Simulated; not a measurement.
# CdTe: stress in a strained cell

Aim: deform CdTe (equal xx and yy strain of -3 %) and compute stress, forces and field gradients with LAPW, PAW and all-electron datasets made for the crystal.

Program: an electronic-structure code. Level of theory: DFT PBE, scalar-relativistic. These are calculated values, not measurements.

## 1. The structure to begin with

Symmetry: Cmcm, No. 63, orthorhombic system. The conventional cell has a = 6.131 Å, b = 6.189 Å, c = 6.091 Å, α = 90.00°, β = 90.00°, γ = 90.00°. Around Cd (site symmetry m2m) lie 6 Te at 3.03 to 3.16 Å. Around Te (site symmetry m2m) lie 6 Cd at 3.03 to 3.16 Å.

Coordinates:

```cif
data_structure
_symmetry_space_group_name_H-M 'P 1'
_symmetry_Int_Tables_number 1
_cell_length_a 4.3558
_cell_length_b 4.3558
_cell_length_c 6.0907
_cell_angle_alpha 90.000
_cell_angle_beta 90.000
_cell_angle_gamma 90.545
_cell_volume 115.55
loop_
_atom_site_label
_atom_site_type_symbol
_atom_site_fract_x
_atom_site_fract_y
_atom_site_fract_z
_atom_site_occupancy
Cd1 Cd 0.27703 0.72297 0.75000 1
Cd2 Cd 0.72297 0.27703 0.25000 1
Te1 Te 0.76614 0.23386 0.75000 1
Te2 Te 0.23386 0.76614 0.25000 1
```

Atoms are numbered in the order of the input: Cd1, Cd2, Te3, Te4.

## 2. After the deformation

Space group Cmcm before, Cmcm after.

## 3. LAPW, all electrons

Input file input.yaml:

```yaml
crystal:
  lattice:
    - [2.97333227, -3.00177073, 0.0]
    - [2.97333227, 3.00177073, 0.0]
    - [0.0, 0.0, 6.090652]
  atoms:
    - { symbol: Cd, position: [0.27703, 0.72297, 0.75] }
    - { symbol: Cd, position: [0.72297, 0.27703, 0.25] }
    - { symbol: Te, position: [0.766137, 0.233863, 0.75] }
    - { symbol: Te, position: [0.233863, 0.766137, 0.25] }
kpoints:
  mp_grid: { grid: [9, 9, 6] }
  band_path:
    path:
      - [0.0, 0.0, 0.0]
      - [-0.5, 0.5, 0.0]
      - [-0.4952854913, 0.5047145087, 0.0]
      - [0.4952854913, 0.4952854913, 0.0]
      - [0.0, 0.0, 0.0]
      - [0.0, 0.0, 0.5]
      - [0.4952854913, 0.4952854913, 0.5]
      - [-0.4952854913, 0.5047145087, 0.5]
      - [-0.5, 0.5, 0.5]
    npoints: 5
scf:
  occupations: { method: fermi_dirac, width: 0.05 }
hamiltonian:
  xc: pbe
  pseudopotentials: { kind: all_electron, lapw: { basis_error: 0.001 } }
output:
  forces: true
  stress: true
  eigenvalues: true
```

Launch:

```sh
dft run input.yaml --threads 1 --pin off --max-ram 4096MiB --backend cpu --events-out ev --progress --plain --runs-dir out
```

The program printed, shortened:

```text
LAPW: plane waves up to 7.694 Å⁻¹, error target 1.0e-3 eV per atom; small_component_spin mean_spin; Cd in spheres of 1.484 Å, 20 of its electrons in bands, Dirac shells []; Te in spheres of 1.452 Å, 24 of its electrons in bands, Dirac shells []
[...]
Pseudopotentials: kind: all_electron
Pseudopotential: Cd, LAPW, valence charge 20, Koelling and Harmon's equation, gaussian nucleus
Pseudopotential: Te, LAPW, valence charge 24, Koelling and Harmon's equation, gaussian nucleus
Functional definition: PBE
[...]
Crystal: 4 atoms, lattice volume = 108.721 Å³
Basis set: ecut = 225.54956211693792 eV, 839 PW (Γ), exchange–correlation at level 2
Bands: 53, of which v1, the nominal top of the filled ones, is band 44 counted from 1 (43 counted from 0)
Symmetry: 8 space group operations
Space group: Cmcm (ITA 63), of the structure as read, at distance tolerance 4.8e-5 Å
k-points: 100 of 486
[...]
SCF iter   1: F=—  HF=-674241.186509 eV  |F-HF|=—  |Δ(HF+E_count)|=         —  Δρ=2.17e-2  dr2=1.16e0  ethr=1.31e-3  ⟨swp⟩=2.0  Hψ=33547  notcnv=0
[...]
SCF iter   7: F=-674240.686167 eV  HF=-674240.686167 eV  |F-HF|=3.89e-8  |Δ(HF+E_count)|=   7.13e-7  Δρ=5.83e-6  dr2=2.22e-8  ethr=3.97e-10  ⟨swp⟩=3.0  Hψ=16250  notcnv=0
[...]
NSCF: frozen V_eff on 41 k-points
SCF converged after 7 iterations
Free energy (F): -674240.686167 eV
[...]
E sigma→0 (E₀):  -674240.679409 eV
Entropy (-TS):   -0.013516 eV (-3.379 meV/atom)
Fermi energy:    12.509675 eV
[...]
--- Forces (eV/Å), atoms counted from 1 ---
  atom   1  Cd    -0.00000000     0.11762069    -0.00000000
  atom   2  Cd     0.00000000    -0.11762069     0.00000000
  atom   3  Te    -0.00000000    -0.03577014     0.00000000
  atom   4  Te     0.00000000     0.03577014    -0.00000000
[...]
--- Stress (GPa, compression-positive) ---
        3.652652      -0.000000      -0.000000
       -0.000000       3.316453       0.000000
       -0.000000       0.000000       2.002188
  P = ⅓ Tr σ = 2.9904 GPa (29.904 kbar)
--- Band table (eV; the first three rows and the last of 100) ---
[...]
```

Wall time 54 s (1 thread of Intel Xeon 6975P-C (Granite Rapids), shared host); peak memory 0.94 GiB.

Read from it: pressure 2.99 GPa; no gap; largest force 0.118 eV/Å.

## 4. PAW on the default files

Input file input.yaml:

```yaml
crystal:
  lattice:
    - [2.97333227, -3.00177073, 0.0]
    - [2.97333227, 3.00177073, 0.0]
    - [0.0, 0.0, 6.090652]
  atoms:
    - { symbol: Cd, position: [0.27703, 0.72297, 0.75] }
    - { symbol: Cd, position: [0.72297, 0.27703, 0.25] }
    - { symbol: Te, position: [0.766137, 0.233863, 0.75] }
    - { symbol: Te, position: [0.233863, 0.766137, 0.25] }
kpoints:
  mp_grid: { grid: [9, 9, 6] }
scf:
  occupations: { method: fermi_dirac, width: 0.05 }
hamiltonian:
  xc: pbe
  pseudopotentials: { kind: paw }
output:
  forces: true
  stress: true
  eigenvalues: true
  efg: { contact_densities: true }
```

Launch:

```sh
dft run input.yaml --threads 1 --pin off --max-ram 4096MiB --backend cpu --events-out ev --progress --plain --runs-dir out
```

The program printed, shortened:

```text
Cd, Te: output.efg is read without spin–orbit coupling, which moves field gradients at and beside such atoms by some per cent and up to a factor of two; PAW files take it under magnetization.noncollinear and magnetization.spin_orbit
[...]
Pseudopotentials: kind: paw
Pseudopotential: Cd, paw, valence charge 20, recommended cutoff 420 eV (normal)
Pseudopotential: Te, paw, valence charge 16, recommended cutoff 420 eV (normal)
[... 1 set-up line as earlier in the session ...]
[...]
Crystal: 4 atoms, lattice volume = 108.721 Å³
Basis set: ecut = 420 eV, 2131 PW (Γ), exchange–correlation on 60×60×90 points (8 copies of the dense FFT grid, shifted against one another)
Bands: 44, of which v1, the nominal top of the filled ones, is band 36 counted from 1 (35 counted from 0)
[... 2 set-up lines as earlier in the session ...]
k-points: 100 of 486
[...]
--- Stress (GPa, compression-positive) ---
        3.642721      -0.000000      -0.000000
       -0.000000       3.306323       0.000000
       -0.000000       0.000000       1.989876
  P = ⅓ Tr σ = 2.9796 GPa (29.796 kbar)
--- PAW observables at the nuclei: V_zz in 10²¹ V/m², potentials from the cell's mean, atoms counted from 1 ---
  atom   1  Cd V_zz =    +1.284487   η = 0.4755   by run symmetry: allowed
            electrostatic potential = -7707.743952 V   contact ρ = 1035919.364347 e/Å³
  atom   2  Cd V_zz =    +1.284487   η = 0.4755   by run symmetry: allowed
            electrostatic potential = -7707.743952 V   contact ρ = 1035919.364347 e/Å³
  atom   3  Te V_zz =    -4.975535   η = 0.2628   by run symmetry: allowed
            electrostatic potential = -8649.914155 V   contact ρ = 1468735.175030 e/Å³
  atom   4  Te V_zz =    -4.975535   η = 0.2628   by run symmetry: allowed
            electrostatic potential = -8649.914155 V   contact ρ = 1468735.175030 e/Å³
--- Band table (eV; the first three rows and the last of 100) ---
[...]
```

It took 11 s on 1 thread of Intel Xeon 6975P-C (Granite Rapids), shared host; peak memory 0.63 GiB.

Result: pressure 2.98 GPa; no gap; largest force 0.118 eV/Å; Vzz Cd1 1.28 (η = 0.48), Te3 -4.98 (η = 0.26) (10²¹ V/m²).

## 5. All-electron PAW on datasets made for the crystal

Edit input.yaml of step 4 so:

```diff
@@ -16,3 +16,3 @@
   xc: pbe
-  pseudopotentials: { kind: paw }
+  pseudopotentials: { kind: all_electron, datasets: crystal }
 output:
```

Launch:

```sh
dft run input.yaml --threads 1 --pin off --max-ram 4096MiB --backend cpu --events-out ev --progress --plain --runs-dir out
```

The program printed:

```text
hamiltonian.pseudopotentials.datasets: crystal makes datasets for this crystal and solves the spheres of its atoms anew in each pass: cutoff 240.0 eV, the density's 960.0 eV; for an error of 0.50 meV an atom under PBE, 2.0 meV for the cell; an energy difference from a run of another recipe may be off by several times the error for the cell, under r2SCAN by more, where some 0.1 meV an atom stays at smaller errors; Cd in spheres of 1.376 Å, 12 of its electrons in bands, 8 on its site; Te in spheres of 1.376 Å, 6 of its electrons in bands, 10 on its site; only band paths and densities of states list, in semicore columns, the levels of the semicore shells that are solved separately: 4s of Cd, 4p of Cd, 4d of Te
Cd, Te: output.efg is read without spin–orbit coupling, which moves field gradients at and beside such atoms by some per cent and up to a factor of two; PAW files take it under magnetization.noncollinear and magnetization.spin_orbit
Engine: dft
[... 1 set-up line as earlier in the session ...]
Pseudopotential: Cd, paw, valence charge 20, recommended cutoff 240 eV (normal), Koelling and Harmon's equation, gaussian nucleus
Pseudopotential: Te, paw, valence charge 16, recommended cutoff 240 eV (normal), Koelling and Harmon's equation, gaussian nucleus
[... 1 set-up line as earlier in the session ...]
  parameter kappa = 0.804
  parameter beta = 0.06672455060314922
  exchange = pbe_x(kappa = kappa, mu = beta*pi^2/3)
  correlation = pbe_c(beta = beta)
Crystal: 4 atoms, lattice volume = 108.721 Å³
Basis set: ecut = 240 eV, 919 PW (Γ), exchange–correlation on 48×48×64 points (8 copies of the dense FFT grid, shifted against one another)
Bands: 22, of which v1, the nominal top of the filled ones, is band 18 counted from 1 (17 counted from 0)
[... 2 set-up lines as earlier in the session ...]
k-points: 100 of 486
Non-local potential: Cd, projectors of the file, l = 0: 1, l = 1: 1, l = 2: 2
Non-local potential: Te, projectors of the file, l = 0: 1, l = 1: 1
PAW form: soft (Blöchl's): semilocal exchange-correlation on the pseudo side does not see the compensation charge
PAW one-centre angular grid: Cd, 590 points (default); XC on its mesh's 1869 points in the sphere
PAW one-centre angular grid: Te, 110 points (default); XC on its mesh's 1857 points in the sphere
Initial density: superposition of atomic densities (neutral atoms: chi_scale 0, normalization atom)
Initial wavefunctions: pseudopotential atomic-orbital guess
Functional: x = pbe(κ = 0.804, μ = 0.2195149727645171), c = pbe(β = 0.06672455060314922)
iter 1 solved again at ethr=4.26e-3 eV; its pass at ethr=1.00e-1 eV (dr2=1.53e0 eV) is discarded
SCF iter   1: F=—  HF=-674241.170956 eV  |F-HF|=—  |Δ(HF+E_count)|=         —  Δρ=2.49e-2  dr2=1.48e0  ethr=4.26e-3  ⟨swp⟩=4.5  Hψ=11935  notcnv=0
preconditioner: auto → Kerker (q_TF=auto, 2.269 Å⁻¹)  [metal: Δε(μ)=0.049 eV  Ē_g=9.491 eV  σ=0.050 eV  W_gap=0.23  n_scr=20 (ndim 8)  ℏωp=21.4 eV  f_vac=0.000  D(μ)=1.38/eV (n_scr^D=6)]
SCF iter   2: F=—  HF=-674240.804535 eV  |F-HF|=—  |Δ(HF+E_count)|=   3.66e-1  Δρ=1.42e-2  dr2=4.33e-1  ethr=4.12e-3  ⟨swp⟩=2.2  Hψ=4420  notcnv=0  defer=1
iter 3 solved again at ethr=9.71e-5 eV; its pass at ethr=1.20e-3 eV (dr2=3.50e-2 eV) is discarded
SCF iter   3: F=—  HF=-674240.690207 eV  |F-HF|=—  |Δ(HF+E_count)|=   1.14e-1  Δρ=4.35e-3  dr2=3.52e-2  ethr=9.71e-5  ⟨swp⟩=2.1  Hψ=10057  notcnv=0  defer=3
SCF iter   4: F=—  HF=-674240.683724 eV  |F-HF|=—  |Δ(HF+E_count)|=   6.48e-3  Δρ=2.25e-3  dr2=3.03e-3  ethr=9.71e-5  ⟨swp⟩=3.1  Hψ=6012  notcnv=0  defer=4
SCF iter   5: F=—  HF=-674240.686919 eV  |F-HF|=—  |Δ(HF+E_count)|=   3.19e-3  Δρ=8.11e-4  dr2=4.73e-4  ethr=8.42e-6  ⟨swp⟩=3.0  Hψ=4348  notcnv=0  defer=1
SCF iter   6: F=—  HF=-674240.686971 eV  |F-HF|=—  |Δ(HF+E_count)|=   5.24e-5  Δρ=4.20e-4  dr2=1.33e-4  ethr=1.31e-6  ⟨swp⟩=2.0  Hψ=4714  notcnv=0  defer=1
SCF iter   7: F=—  HF=-674240.686966 eV  |F-HF|=—  |Δ(HF+E_count)|=   5.39e-6  Δρ=4.92e-5  dr2=2.06e-6  ethr=3.69e-7  ⟨swp⟩=2.0  Hψ=4028  notcnv=0
SCF iter   8: F=—  HF=-674240.686953 eV  |F-HF|=—  |Δ(HF+E_count)|=   1.30e-5  Δρ=2.55e-5  dr2=8.19e-7  ethr=5.72e-9  ⟨swp⟩=3.6  Hψ=5940  notcnv=0
SCF iter   9: F=-674240.686953 eV  HF=-674240.686953 eV  |F-HF|=4.54e-9  |Δ(HF+E_count)|=   1.70e-8  Δρ=6.93e-6  dr2=9.11e-8  ethr=2.27e-9  ⟨swp⟩=3.0  Hψ=4277  notcnv=0
SCF 1 converged in 9 iterations: F = -674240.686953 eV  dr2 = 9.11e-8
  Residual-converged pass: ⟨swp⟩=3.9  Hψ=6010  notcnv=0  max |occ|·‖R‖ = 6.6e-6 eV (tolerance 6.7e-6 eV)  dr2=8.98e-8  dr2_onsite=3.45e-8  max |Δocc| = 2.9e-9
SCF converged after 9 iterations
Free energy (F): -674240.686953 eV
Harris-Foulkes:  -674240.686953 eV  (|F-HF|=4.54e-9)
Internal energy: -674240.673439 eV  (E = F + TS)
E sigma→0 (E₀):  -674240.680196 eV
Entropy (-TS):   -0.013515 eV (-3.379 meV/atom)
Past the cutoff: the bands carry plane waves up to 1.75 times it, of which those up to 1.5 times it add -0.000388 eV an atom, each by itself; the spheres take 0.000419 eV an atom off the energy for waves past 1.75 times it
By the cutoff:   a pressure is off by up to 0.007 GPa (1.2 times the spheres' own share and the shells' term, over an atom's volume, and 0.004 GPa: a bound that held against runs at twice the plane waves)
Past the cutoffs: a stress includes 0.0023 GPa for waves and charges beyond them, in addition to the slope of what the spheres take
In the spheres:  the bands' charges fall short by 5.6e-8 e at most (sound up to 1e-3), those of shells solved beside the bands by 3.6e-7 e (sound up to 5e-4)
Fermi energy:    12.509722 eV
--- Per-component energies (eV) ---
  The terms above E_closure are by the made datasets' own strengths, without shells solved beside the bands.
--- Forces (eV/Å), atoms counted from 1 ---
  atom   1  Cd    -0.00000000     0.11759527     0.00000000
  atom   2  Cd     0.00000000    -0.11759527    -0.00000000
  atom   3  Te    -0.00000000    -0.03592878     0.00000000
  atom   4  Te     0.00000000     0.03592878    -0.00000000
  max |Σ_I F_I| component: 1.95e-18 eV/Å
--- Stress (GPa, compression-positive) ---
        3.652483       0.000000      -0.000000
        0.000000       3.316040       0.000000
       -0.000000       0.000000       2.001453
  P = ⅓ Tr σ = 2.9900 GPa (29.900 kbar)
  It holds what live shells' own plane waves past their cutoff add
--- PAW observables at the nuclei: V_zz in 10²¹ V/m², potentials from the cell's mean, atoms counted from 1 ---
  atom   1  Cd V_zz =    +1.301689   η = 0.4711   by run symmetry: allowed
            electrostatic potential = -7707.672157 V   contact ρ = 1035899.826686 e/Å³
  atom   2  Cd V_zz =    +1.301689   η = 0.4711   by run symmetry: allowed
            electrostatic potential = -7707.672157 V   contact ρ = 1035899.826686 e/Å³
  atom   3  Te V_zz =    -4.925127   η = 0.2583   by run symmetry: allowed
            electrostatic potential = -8649.891796 V   contact ρ = 1468576.388179 e/Å³
  atom   4  Te V_zz =    -4.925127   η = 0.2583   by run symmetry: allowed
            electrostatic potential = -8649.891796 V   contact ρ = 1468576.388179 e/Å³
--- Band table (eV; the first three rows and the last of 100) ---
  k-point 0: bands = ["0.6433", "1.5356", "4.0785", "4.1119", "4.1410", "4.1459", "4.1607", "4.1716", "4.1771", "4.3044", "4.3085", "5.0060", "8.1861", "10.3337", "10.3797", "11.3106", "11.9083", "12.0313", "12.1610", "13.0798", "16.7797"]
  k-point 1: bands = ["0.7165", "1.5039", "4.0819", "4.1098", "4.1250", "4.1404", "4.1534", "4.1834", "4.1846", "4.2944", "4.2995", "4.7762", "8.4865", "10.4282", "10.4757", "11.3434", "11.5812", "11.7882", "11.9336", "14.0987", "16.8653"]
  k-point 2: bands = ["0.9149", "1.3878", "4.0889", "4.0920", "4.1249", "4.1260", "4.1436", "4.2055", "4.2070", "4.2684", "4.2736", "4.3841", "9.0786", "10.4355", "10.6926", "10.7446", "11.4735", "11.5376", "12.5663", "15.0605", "17.1251"]
  k-point 99: bands = ["1.6960", "1.6960", "4.0715", "4.0715", "4.1807", "4.1807", "4.1858", "4.1858", "4.2955", "4.2955", "4.8600", "4.8600", "8.5466", "8.5466", "9.0978", "9.0978", "9.7511", "9.7511", "14.7684", "14.7684", "17.1089"]
```

It took 15 s on 1 thread of Intel Xeon 6975P-C (Granite Rapids), shared host; peak memory 0.82 GiB.

In short: pressure 2.99 GPa; no gap; largest force 0.118 eV/Å; Vzz Cd1 1.30 (η = 0.47), Te3 -4.93 (η = 0.26) (10²¹ V/m²).

## 6. Stress and forces compared

Stress (GPa, compression positive):

```csv
method,xx,yy,zz,yz,xz,xy
LAPW,3.65,3.32,2.00,0.00,0.00,0.00
PAW,3.64,3.31,1.99,0.00,0.00,0.00
crystal datasets,3.65,3.32,2.00,0.00,0.00,0.00
```

Forces (eV/Å):

```csv
atom,LAPW x,LAPW y,LAPW z,PAW x,PAW y,PAW z,crystal datasets x,crystal datasets y,crystal datasets z
Cd1,0.000,0.118,0.000,0.000,0.118,0.000,0.000,0.118,0.000
Cd2,0.000,-0.118,0.000,0.000,-0.118,0.000,0.000,-0.118,0.000
Te3,0.000,-0.036,0.000,0.000,-0.036,0.000,0.000,-0.036,0.000
Te4,0.000,0.036,0.000,0.000,0.036,0.000,0.000,0.036,0.000
```

| method | pressure (GPa) | largest force (eV/Å) | Vzz Cd1 (10²¹ V/m²) | Vzz Te3 (10²¹ V/m²) | SCF cycles, all passes |
| --- | --- | --- | --- | --- | --- |
| LAPW | 2.99 | 0.118 | – | – | 7 |
| PAW | 2.98 | 0.118 | 1.28 | -4.98 | 6 |
| crystal datasets | 2.99 | 0.118 | 1.30 | -4.93 | 9 |

## 7. Results

| quantity | value |
| --- | --- |
| pressure | LAPW 2.99, PAW 2.98, crystal datasets 2.99 GPa |
| largest shear or deviatoric stress (LAPW) | 0.99 GPa |

**Reading.** The largest part of the stress beyond the pressure is 0.99 GPa in size, in the zz component; the atoms are carried along and not relaxed. No run of the undeformed cell stands beside it, so the pressure holds what the given cell had before the change. PAW: stress within 0.01 GPa of LAPW, forces within 1 meV/Å. Crystal datasets: stress within 0.01 GPa of LAPW, forces within 1 meV/Å. Spin-orbit coupling is left out, though the cell holds Te; in elements this heavy it can shift bands and gaps by tenths of an eV.
